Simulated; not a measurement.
# LuPd3: response to strain

Aim: deform LuPd3 (zz strain of +2 %) and compute stress, forces and field gradients with LAPW, PAW and all-electron datasets made for the crystal.

Computed with an electronic-structure code (DFT LDA, scalar-relativistic, unless a step's input says otherwise).

## Step 1: The structure to begin with

It takes space group Pm-3m (No. 221, cubic). The conventional cell has a = 4.029 Å, b = 4.029 Å, c = 4.029 Å, α = 90.00°, β = 90.00°, γ = 90.00°. Lu (site symmetry m-3m) is surrounded by 12 Pd at 2.85 Å. Around Pd (site symmetry 4/mmm) lie 4 Lu at 2.85 Å and 8 Pd at 2.85 Å.

As a file:

```cif
data_structure
_symmetry_space_group_name_H-M 'P 1'
_symmetry_Int_Tables_number 1
_cell_length_a 4.0290
_cell_length_b 4.0290
_cell_length_c 4.0290
_cell_angle_alpha 90.000
_cell_angle_beta 90.000
_cell_angle_gamma 90.000
_cell_volume 65.40
loop_
_atom_site_label
_atom_site_type_symbol
_atom_site_fract_x
_atom_site_fract_y
_atom_site_fract_z
_atom_site_occupancy
Lu1 Lu 0.00000 0.00000 0.00000 1
Pd1 Pd 0.00000 0.50000 0.50000 1
Pd2 Pd 0.50000 0.00000 0.50000 1
Pd3 Pd 0.50000 0.50000 0.00000 1
```

Atoms are numbered in the order of the input: Lu1, Pd2, Pd3, Pd4.

## Step 2: The deformed structure

Space group Pm-3m before, P4/mmm after.

## Step 3: All-electron LAPW

input.yaml

```yaml
crystal:
  lattice:
    - [4.029, 0.0, 0.0]
    - [0.0, 4.029, 0.0]
    - [0.0, 0.0, 4.10958]
  atoms:
    - { symbol: Lu, position: [0.0, 0.0, 0.0] }
    - { symbol: Pd, position: [0.0, 0.5, 0.5] }
    - { symbol: Pd, position: [0.5, 0.0, 0.5] }
    - { symbol: Pd, position: [0.5, 0.5, 0.0] }
kpoints:
  mp_grid: { grid: [10, 10, 10] }
  band_path:
    path:
      - [0.0, 0.0, 0.0]
      - [0.0, 0.5, 0.0]
      - [0.5, 0.5, 0.0]
      - [0.0, 0.0, 0.0]
      - [0.0, 0.0, 0.5]
      - [0.0, 0.5, 0.5]
      - [0.5, 0.5, 0.5]
      - [0.0, 0.0, 0.5]
      - [0.0, 0.5, 0.0]
    npoints: 5
scf:
  occupations: { method: fermi_dirac, width: 0.05 }
hamiltonian:
  xc: lda
  pseudopotentials: { kind: all_electron, lapw: { basis_error: 0.001 } }
output:
  forces: true
  stress: true
  eigenvalues: true
```

Run with:

```console
$ dft run input.yaml --threads 1 --pin off --max-ram 4096MiB --backend cpu --events-out ev --progress --plain --runs-dir out
```

Standard output:

```text
LAPW: plane waves up to 8.288 Å⁻¹, error target 1.0e-3 eV per atom; small_component_spin mean_spin; Pd in spheres of 1.387 Å, 28 of its electrons in bands, Dirac shells []; Lu in spheres of 1.462 Å, 41 of its electrons in bands, Dirac shells []
Engine: dft
Pseudopotentials: kind: all_electron
Pseudopotential: Lu, LAPW, valence charge 41, Koelling and Harmon's equation, gaussian nucleus
Pseudopotential: Pd, LAPW, valence charge 28, Koelling and Harmon's equation, gaussian nucleus
Functional definition: SPW92
  exchange = slater_x
  correlation = pw_c
Crystal: 4 atoms, lattice volume = 66.710 Å³
Basis set: ecut = 261.68555015153703 eV, 627 PW (Γ), exchange–correlation at level 2
Bands: 75, of which v1, the nominal top of the filled ones, is band 63 counted from 1 (62 counted from 0)
Symmetry: 16 space group operations
Space group: P4/mmm (ITA 123), of the structure as read, at distance tolerance 4.1e-5 Å
k-points: 126 of 1000
Non-local potential: Lu, projectors of the file, none
Non-local potential: Pd, projectors of the file, none
Initial density: superposition of atomic densities (chi_scale 0.1, normalization cell, long waves kept (reshape's long-wave potential 0.00 eV rms))
Initial wavefunctions: plane waves of lowest kinetic energy (no species holds an atomic orbital)
Functional: x = slater, c = lda
iter 1 solved again at ethr=7.25e-3 eV; its pass at ethr=1.00e-1 eV (dr2=9.07e0 eV) is discarded
SCF iter   1: F=—  HF=-807549.683991 eV  |F-HF|=—  |Δ(HF+E_count)|=         —  Δρ=8.76e-2  dr2=9.07e0  ethr=7.25e-3  ⟨swp⟩=2.0  Hψ=55824  notcnv=0
preconditioner: auto → Kerker (q_TF=auto, 3.029 Å⁻¹)  [metal: Δε(μ)=0.021 eV  Ē_g=12.512 eV  σ=0.050 eV  W_gap=0.11  n_scr=26 (ndim 8)  ℏωp=33.1 eV  f_vac=0.006  D(μ)=3.16/eV (n_scr^D=26)]
SCF iter   2: F=—  HF=-807549.775475 eV  |F-HF|=—  |Δ(HF+E_count)|=   9.15e-2  Δρ=4.60e-2  dr2=2.64e0  ethr=7.25e-3  ⟨swp⟩=2.9  Hψ=26421  notcnv=0
iter 3 solved again at ethr=4.63e-5 eV; its pass at ethr=2.12e-3 eV (dr2=5.78e-2 eV) is discarded
SCF iter   3: F=—  HF=-807543.125483 eV  |F-HF|=—  |Δ(HF+E_count)|=    6.65e0  Δρ=9.03e-3  dr2=5.79e-2  ethr=4.63e-5  ⟨swp⟩=2.0  Hψ=46618  notcnv=0
SCF iter   4: F=—  HF=-807543.064622 eV  |F-HF|=—  |Δ(HF+E_count)|=         —  Δρ=7.25e-3  dr2=3.58e-2  ethr=4.63e-5  ⟨swp⟩=2.0  Hψ=27807  notcnv=0
the basis was enlarged: its passes take 477.7 KiB over the memory plan, 1 of 1 planned eigensolver slots
SCF iter   5: F=—  HF=-807543.064992 eV  |F-HF|=—  |Δ(HF+E_count)|=   3.70e-4  Δρ=4.69e-3  dr2=2.46e-2  ethr=2.86e-5  ⟨swp⟩=2.0  Hψ=27595  notcnv=0
SCF iter   6: F=—  HF=-807543.050994 eV  |F-HF|=—  |Δ(HF+E_count)|=   1.40e-2  Δρ=3.27e-3  dr2=1.02e-2  ethr=1.96e-5  ⟨swp⟩=2.0  Hψ=27306  notcnv=0
SCF iter   7: F=—  HF=-807543.052686 eV  |F-HF|=—  |Δ(HF+E_count)|=   1.69e-3  Δρ=2.59e-3  dr2=7.74e-3  ethr=8.17e-6  ⟨swp⟩=2.0  Hψ=27006  notcnv=0
SCF iter   8: F=—  HF=-807543.050497 eV  |F-HF|=—  |Δ(HF+E_count)|=   2.19e-3  Δρ=5.39e-4  dr2=1.35e-4  ethr=6.19e-6  ⟨swp⟩=2.0  Hψ=25726  notcnv=0
SCF iter   9: F=—  HF=-807543.050454 eV  |F-HF|=—  |Δ(HF+E_count)|=   4.38e-5  Δρ=2.63e-4  dr2=2.67e-5  ethr=1.08e-7  ⟨swp⟩=2.0  Hψ=27569  notcnv=0
SCF iter  10: F=—  HF=-807543.050439 eV  |F-HF|=—  |Δ(HF+E_count)|=   1.48e-5  Δρ=1.08e-4  dr2=1.26e-5  ethr=2.13e-8  ⟨swp⟩=2.0  Hψ=27569  notcnv=0
SCF iter  11: F=—  HF=-807543.050437 eV  |F-HF|=—  |Δ(HF+E_count)|=   1.54e-6  Δρ=4.01e-5  dr2=2.53e-6  ethr=1.01e-8  ⟨swp⟩=2.0  Hψ=27569  notcnv=0
SCF iter  12: F=—  HF=-807543.050437 eV  |F-HF|=—  |Δ(HF+E_count)|=   3.90e-7  Δρ=1.32e-5  dr2=1.18e-7  ethr=2.02e-9  ⟨swp⟩=2.0  Hψ=27569  notcnv=0
SCF iter  13: F=-807543.050437 eV  HF=-807543.050437 eV  |F-HF|=3.66e-8  |Δ(HF+E_count)|=   2.73e-7  Δρ=8.21e-6  dr2=7.95e-8  ethr=9.44e-11  ⟨swp⟩=2.0  Hψ=27569  notcnv=0
SCF 1 converged in 13 iterations: F = -807543.050437 eV  dr2 = 7.95e-8
NSCF: frozen V_eff on 41 k-points
SCF converged after 13 iterations
Free energy (F): -807543.050437 eV
Harris-Foulkes:  -807543.050437 eV  (|F-HF|=3.66e-8)
Internal energy: -807543.034178 eV  (E = F + TS)
E sigma→0 (E₀):  -807543.042307 eV
Entropy (-TS):   -0.016259 eV (-4.065 meV/atom)
Fermi energy:    20.351610 eV
--- Per-component energies (eV) ---
  E_band       = -12946.985772
  E_kinetic    = 868491.114811
  E_xc         = -19348.346108
  E_electrostatic = -1656685.802881  (all electrons and nuclei)
  E_smearing   = -0.016259  (= −TS)
  E_closure    = 0.000000  (closes the sum)
  E_atoms      = -807519.148097  (free atoms, spherical and without spin; not in F)
  Σ components = -807543.050437   (vs F -807543.050437, Δ=0.00e0)
  Basis errors (estimates in eV, not in F): energy 2.4e-4 per atom: plane waves 2.0e-4 (1.0e-4 summed), levels above the bands 4.4e-114, relativity 4.9e-9, radial functions 4.0e-5, core shells 4.4e-8; eigenvalues (radial functions only) 2.1e-6; not estimated: angular momenta, meshes, grids; target (lapw.basis_error) 1.0e-3; muffin-tin radii Pd 1.387 Å, Lu 1.462 Å
--- Forces (eV/Å), atoms counted from 1 ---
  atom   1  Lu     0.00000000    -0.00000000     0.00000000
  atom   2  Pd     0.00000000     0.00000000     0.00000000
  atom   3  Pd     0.00000000     0.00000000     0.00000000
  atom   4  Pd     0.00000000     0.00000000     0.00000000
  max |Σ_I F_I| component: 1.48e-30 eV/Å
--- Stress (GPa, compression-positive) ---
       -8.647177       0.000000       0.000000
        0.000000      -8.647177       0.000000
        0.000000       0.000000      -9.992279
  P = ⅓ Tr σ = -9.0955 GPa (-90.955 kbar)
--- Band table (eV; the first three rows and the last of 126) ---
  k-point 0: bands = ["-330.7472", "-330.7472", "-330.7454", "-304.0392", "-304.0320", "-304.0165", "-304.0165", "-304.0086", "-304.0086", "-303.9845", "-303.9845", "-303.9708", "-303.9708", "-303.9668", "-303.9668", "-303.9471", "-303.9304", "-303.9304", "-165.2393", "-165.2373", "-165.2366", "-165.2356", "-165.2356", "-63.3662", "-63.3353", "-63.3216", "-34.8365", "-29.2554", "-29.2554", "-29.2428", "-29.1825", "-29.1825", "-29.1637", "-29.0300", "-29.0184", "-29.0184", "-5.5723", "-5.5720", "-5.5720", "13.5430", "15.6234", "15.6302", "15.7253", "16.0271", "16.0271", "16.0316", "16.3348", "16.3350", "16.3350", "16.3470", "16.3477", "16.3477", "16.3517", "18.0479", "18.1933", "18.1933", "19.3567", "19.5044", "19.9774", "20.3700", "20.3700", "20.4790", "23.6248", "23.9781", "23.9781", "24.2938", "24.4247", "26.8275", "26.8275", "26.9598", "31.2972", "31.3698", "31.6056", "31.6056", "33.1073"]
  k-point 1: bands = ["-330.7472", "-330.7472", "-330.7454", "-304.0392", "-304.0320", "-304.0165", "-304.0165", "-304.0086", "-304.0086", "-303.9845", "-303.9845", "-303.9708", "-303.9708", "-303.9668", "-303.9668", "-303.9471", "-303.9304", "-303.9304", "-165.2393", "-165.2373", "-165.2366", "-165.2356", "-165.2356", "-63.3655", "-63.3359", "-63.3216", "-34.8366", "-29.2530", "-29.2530", "-29.2390", "-29.1836", "-29.1836", "-29.1639", "-29.0338", "-29.0196", "-29.0196", "-5.5793", "-5.5729", "-5.5729", "13.6655", "15.6776", "15.6980", "15.7835", "16.0520", "16.0832", "16.0832", "16.3330", "16.3330", "16.3361", "16.3566", "16.3566", "16.3573", "16.3681", "18.0000", "18.2301", "18.2301", "19.2933", "19.5115", "19.9128", "20.1671", "20.1671", "20.4792", "22.7801", "23.9642", "23.9642", "24.3538", "24.7456", "26.9012", "26.9012", "26.9311", "30.7848", "31.5219", "31.8321", "31.8321", "33.2253"]
  k-point 2: bands = ["-330.7472", "-330.7472", "-330.7454", "-304.0392", "-304.0320", "-304.0165", "-304.0165", "-304.0086", "-304.0086", "-303.9845", "-303.9845", "-303.9708", "-303.9708", "-303.9668", "-303.9668", "-303.9471", "-303.9304", "-303.9304", "-165.2393", "-165.2373", "-165.2366", "-165.2356", "-165.2356", "-63.3637", "-63.3377", "-63.3216", "-34.8369", "-29.2464", "-29.2464", "-29.2283", "-29.1870", "-29.1870", "-29.1642", "-29.0444", "-29.0229", "-29.0229", "-5.5977", "-5.5751", "-5.5751", "14.0219", "15.7953", "15.9061", "15.9431", "16.0988", "16.2115", "16.2115", "16.3279", "16.3279", "16.3447", "16.3961", "16.4211", "16.4211", "16.4285", "17.8640", "18.3238", "18.3238", "19.1161", "19.5158", "19.6755", "19.6755", "19.7374", "20.4796", "21.5018", "23.7953", "23.7953", "24.1634", "24.9966", "26.8591", "27.2655", "27.2655", "29.9617", "31.8257", "32.1730", "32.1730", "32.8862"]
  k-point 125: bands = ["-330.7472", "-330.7472", "-330.7454", "-304.0392", "-304.0320", "-304.0165", "-304.0165", "-304.0086", "-304.0086", "-303.9845", "-303.9845", "-303.9708", "-303.9708", "-303.9668", "-303.9668", "-303.9471", "-303.9304", "-303.9304", "-165.2393", "-165.2373", "-165.2366", "-165.2356", "-165.2356", "-63.3566", "-63.3330", "-63.3330", "-34.8338", "-29.2742", "-29.2742", "-29.2683", "-29.2227", "-29.1186", "-29.1186", "-29.0992", "-29.0044", "-28.9826", "-5.6192", "-5.6192", "-5.6072", "15.6462", "15.7465", "15.7465", "15.7521", "16.3267", "16.3390", "16.3390", "16.3422", "16.3485", "16.3485", "16.3503", "17.5462", "17.5462", "17.6393", "18.2026", "18.2922", "18.2922", "18.4101", "18.5803", "20.0499", "20.1049", "20.1049", "21.2370", "21.9076", "21.9353", "21.9353", "23.2050", "23.3415", "23.3415", "26.5312", "26.5571", "28.6402", "31.0482", "31.0482", "31.2622", "35.2636"]
```

Run time: 4 min. Hardware: 1 thread of AMD EPYC 7R43 (Zen 3), shared host; peak memory 1.4 GiB.

Result: pressure -9.10 GPa; no gap.

## Step 4: Frozen-core PAW

input.yaml

```yaml
crystal:
  lattice:
    - [4.029, 0.0, 0.0]
    - [0.0, 4.029, 0.0]
    - [0.0, 0.0, 4.10958]
  atoms:
    - { symbol: Lu, position: [0.0, 0.0, 0.0] }
    - { symbol: Pd, position: [0.0, 0.5, 0.5] }
    - { symbol: Pd, position: [0.5, 0.0, 0.5] }
    - { symbol: Pd, position: [0.5, 0.5, 0.0] }
kpoints:
  mp_grid: { grid: [10, 10, 10] }
scf:
  occupations: { method: fermi_dirac, width: 0.05 }
hamiltonian:
  xc: lda
  pseudopotentials: { kind: paw }
output:
  forces: true
  stress: true
  eigenvalues: true
  efg: { contact_densities: true }
```

Run with:

```console
$ dft run input.yaml --threads 1 --pin off --max-ram 4096MiB --backend cpu --events-out ev --progress --plain --runs-dir out
```

Standard output:

```text
Pd, Lu: output.efg is read without spin–orbit coupling, which moves field gradients at and beside such atoms by some per cent and up to a factor of two; PAW files take it under magnetization.noncollinear and magnetization.spin_orbit
Engine: dft
Pseudopotentials: kind: paw
Pseudopotential: Lu, paw, valence charge 25, recommended cutoff 420 eV (normal)
Pseudopotential: Pd, paw, valence charge 18, recommended cutoff 420 eV (normal)
Functional definition: SPW92
  exchange = slater_x
  correlation = pw_c
Crystal: 4 atoms, lattice volume = 66.710 Å³
Basis set: ecut = 420 eV, 1325 PW (Γ)
Bands: 48, of which v1, the nominal top of the filled ones, is band 40 counted from 1 (39 counted from 0)
Symmetry: 16 space group operations
Space group: P4/mmm (ITA 123), of the structure as read, at distance tolerance 4.1e-5 Å
k-points: 126 of 1000
Non-local potential: Lu, projectors of the file, l = 0: 3, l = 1: 2, l = 2: 2, l = 3: 3
Non-local potential: Pd, projectors of the file, l = 0: 2, l = 1: 2, l = 2: 2, l = 3: 1
PAW form: soft (Blöchl's): semilocal exchange-correlation on the pseudo side does not see the compensation charge
PAW frozen core: Lu, regenerated for the run's functional, and the local potential with it (the file was generated under x = pbe(κ = 0.804, μ = 0.2195149727645171), c = pbe(β = 0.06672455060314922))
PAW frozen core: Pd, regenerated for the run's functional, and the local potential with it (the file was generated under x = pbe(κ = 0.804, μ = 0.2195149727645171), c = pbe(β = 0.06672455060314922))
PAW one-centre angular grid: Lu, 590 points (default); XC on 64 Gauss nodes
PAW one-centre angular grid: Pd, 590 points (default); XC on 64 Gauss nodes
Initial density: superposition of atomic densities (neutral atoms: chi_scale 0, normalization atom), corrected by the library's trained network
Initial wavefunctions: pseudopotential atomic-orbital guess
Functional: x = slater, c = lda
SCF iter   1: F=—  HF=-35030.348968 eV  |F-HF|=—  |Δ(HF+E_count)|=         —  Δρ=1.29e-2  dr2=1.32e-1  ethr=1.77e-3  ⟨swp⟩=6.6  Hψ=25800  notcnv=0  defer=7
preconditioner: auto → Kerker (q_TF=auto, 2.806 Å⁻¹)  [metal: Δε(μ)=0.021 eV  Ē_g=10.486 eV  σ=0.050 eV  W_gap=0.10  n_scr=26 (ndim 8)  ℏωp=33.1 eV  f_vac=0.000  D(μ)=2.46/eV (n_scr^D=18)]
SCF iter   2: F=—  HF=-35030.326315 eV  |F-HF|=—  |Δ(HF+E_count)|=   2.27e-2  Δρ=5.52e-3  dr2=2.78e-2  ethr=1.67e-4  ⟨swp⟩=2.7  Hψ=12958  notcnv=0  defer=249
SCF iter   3: F=—  HF=-35030.322309 eV  |F-HF|=—  |Δ(HF+E_count)|=   4.01e-3  Δρ=1.30e-3  dr2=2.47e-3  ethr=3.51e-5  ⟨swp⟩=2.2  Hψ=8450  notcnv=0  defer=249
SCF iter   4: F=—  HF=-35030.322082 eV  |F-HF|=—  |Δ(HF+E_count)|=   2.27e-4  Δρ=8.79e-4  dr2=6.48e-4  ethr=3.13e-6  ⟨swp⟩=2.7  Hψ=11295  notcnv=0  defer=249
SCF iter   5: F=—  HF=-35030.321561 eV  |F-HF|=—  |Δ(HF+E_count)|=   5.21e-4  Δρ=4.16e-4  dr2=1.22e-4  ethr=8.21e-7  ⟨swp⟩=2.8  Hψ=11136  notcnv=0  defer=249
SCF iter   6: F=—  HF=-35030.321529 eV  |F-HF|=—  |Δ(HF+E_count)|=   3.18e-5  Δρ=1.62e-4  dr2=1.52e-5  ethr=1.54e-7  ⟨swp⟩=2.3  Hψ=10363  notcnv=0  defer=249
SCF iter   7: F=—  HF=-35030.321524 eV  |F-HF|=—  |Δ(HF+E_count)|=   5.42e-6  Δρ=3.71e-5  dr2=4.43e-7  ethr=1.93e-8  ⟨swp⟩=2.6  Hψ=11938  notcnv=0  defer=250
SCF iter   8: F=-35030.321524 eV  HF=-35030.321524 eV  |F-HF|=4.74e-8  |Δ(HF+E_count)|=   2.20e-7  Δρ=7.49e-6  dr2=5.03e-8  ethr=1.27e-10  ⟨swp⟩=12.4  Hψ=37938  notcnv=0
SCF 1 converged in 8 iterations: F = -35030.321524 eV  dr2 = 5.03e-8
SCF converged after 8 iterations
Free energy (F): -35030.321524 eV
Harris-Foulkes:  -35030.321524 eV  (|F-HF|=4.74e-8)
Internal energy: -35030.305322 eV  (E = F + TS)
E sigma→0 (E₀):  -35030.313423 eV
Entropy (-TS):   -0.016202 eV (-4.051 meV/atom)
Fermi energy:    18.670295 eV
--- Per-component energies (eV) ---
  E_band       = -323.857454
  E_kinetic    = 1965.898797
  E_local      = -11368.267735  (includes V_loc(G=0)·N_el)
  E_nonlocal   = 1256.308023
  E_hartree    = 4685.960637
  E_xc         = -721.677583
  E_vxc        = -894.832337  (∫ρ·V_xc dr)
  E_paw        = -18006.649003  (= ΣΔE_a)
  E_vpaw       = -654.882473  (= ΣTr[D̂ρ^β])
  E_aug_tail   = 0.000550  (compensation charges beyond the density's cutoff)
  E_ewald      = -12846.239844
  E_core_change = 4.360836  (= ΣΔE_core)
  E_smearing   = -0.016202  (= −TS)
  E_closure    = -0.000000  (closes the sum)
  Σ components = -35030.321524   (vs F -35030.321524, Δ=0.00e0)
--- Forces (eV/Å), atoms counted from 1 ---
  atom   1  Lu     0.00000000    -0.00000000     0.00000000
  atom   2  Pd     0.00000000    -0.00000000     0.00000000
  atom   3  Pd     0.00000000    -0.00000000     0.00000000
  atom   4  Pd     0.00000000     0.00000000     0.00000000
  max |Σ_I F_I| component: 1.88e-28 eV/Å
--- Stress (GPa, compression-positive) ---
       -8.638651       0.000000       0.000000
        0.000000      -8.638651       0.000000
        0.000000       0.000000      -9.986158
  P = ⅓ Tr σ = -9.0878 GPa (-90.878 kbar)
--- PAW observables at the nuclei: V_zz in 10²¹ V/m², potentials from the cell's mean, atoms counted from 1 ---
  atom   1  Lu V_zz =    -0.280525   η = 0.0000   by run symmetry: allowed
            electrostatic potential = -13876.093125 V   contact ρ = 6938677.472964 e/Å³
  atom   2  Pd V_zz =    -6.889789   η = 0.0133   by run symmetry: allowed
            electrostatic potential = -7254.964816 V   contact ρ = 862105.802711 e/Å³
  atom   3  Pd V_zz =    -6.889789   η = 0.0133   by run symmetry: allowed
            electrostatic potential = -7254.964816 V   contact ρ = 862105.802711 e/Å³
  atom   4  Pd V_zz =    -7.751939   η = 0.0000   by run symmetry: allowed
            electrostatic potential = -7254.946701 V   contact ρ = 862106.223665 e/Å³
--- Band table (eV; the first three rows and the last of 126) ---
  k-point 0: bands = ["-65.0797", "-65.0488", "-65.0350", "-36.5233", "-30.9565", "-30.9565", "-30.9432", "-30.8850", "-30.8850", "-30.8661", "-30.7268", "-30.7152", "-30.7152", "-7.2570", "-7.2568", "-7.2568", "11.8642", "13.9464", "13.9535", "14.0530", "14.3520", "14.3520", "14.3564", "14.6565", "14.6567", "14.6567", "14.6684", "14.6691", "14.6691", "14.6733", "16.3669", "16.5124", "16.5124", "17.6771", "17.8247", "18.2924", "18.6882", "18.6882", "18.7971", "21.9449", "22.2984", "22.2984", "22.6088", "22.7397", "25.1431", "25.1431", "25.2753", "29.6113"]
  k-point 1: bands = ["-65.0791", "-65.0494", "-65.0350", "-36.5234", "-30.9542", "-30.9542", "-30.9395", "-30.8861", "-30.8861", "-30.8663", "-30.7305", "-30.7164", "-30.7164", "-7.2640", "-7.2577", "-7.2577", "11.9867", "14.0009", "14.0208", "14.1111", "14.3767", "14.4079", "14.4079", "14.6547", "14.6547", "14.6578", "14.6781", "14.6781", "14.6788", "14.6898", "16.3191", "16.5491", "16.5491", "17.6138", "17.8318", "18.2280", "18.4856", "18.4856", "18.7973", "21.0991", "22.2839", "22.2839", "22.6689", "23.0621", "25.2175", "25.2175", "25.2467", "29.0863"]
  k-point 2: bands = ["-65.0773", "-65.0512", "-65.0350", "-36.5237", "-30.9477", "-30.9477", "-30.9291", "-30.8894", "-30.8894", "-30.8666", "-30.7408", "-30.7196", "-30.7196", "-7.2824", "-7.2598", "-7.2598", "12.3433", "14.1184", "14.2285", "14.2700", "14.4230", "14.5348", "14.5348", "14.6496", "14.6496", "14.6664", "14.7177", "14.7435", "14.7435", "14.7506", "16.1834", "16.6427", "16.6427", "17.4368", "17.8360", "17.9947", "17.9947", "18.0532", "18.7977", "19.8213", "22.1138", "22.1138", "22.4788", "23.3134", "25.1748", "25.5832", "25.5832", "28.2547"]
  k-point 125: bands = ["-65.0703", "-65.0464", "-65.0464", "-36.5206", "-30.9766", "-30.9766", "-30.9704", "-30.9173", "-30.8214", "-30.8214", "-30.8020", "-30.6996", "-30.6780", "-7.3040", "-7.3040", "-7.2919", "13.9692", "14.0720", "14.0720", "14.0776", "14.6483", "14.6603", "14.6603", "14.6636", "14.6702", "14.6702", "14.6720", "15.8669", "15.8669", "15.9594", "16.5251", "16.6146", "16.6146", "16.7272", "16.8975", "18.3671", "18.4220", "18.4220", "19.5585", "20.2265", "20.2541", "20.2541", "21.5216", "21.6580", "21.6580", "24.8464", "24.8724", "26.9578"]
```

It took 22 s on 1 thread of AMD EPYC 7R43 (Zen 3), shared host; peak memory 0.64 GiB.

This run gives: pressure -9.09 GPa; no gap; Vzz Lu1 -0.28 (η = 0.00), Pd2 -6.89 (η = 0.01), Pd4 -7.75 (η = 0.00) (10²¹ V/m²).

(Continued in part 2 of 2.)
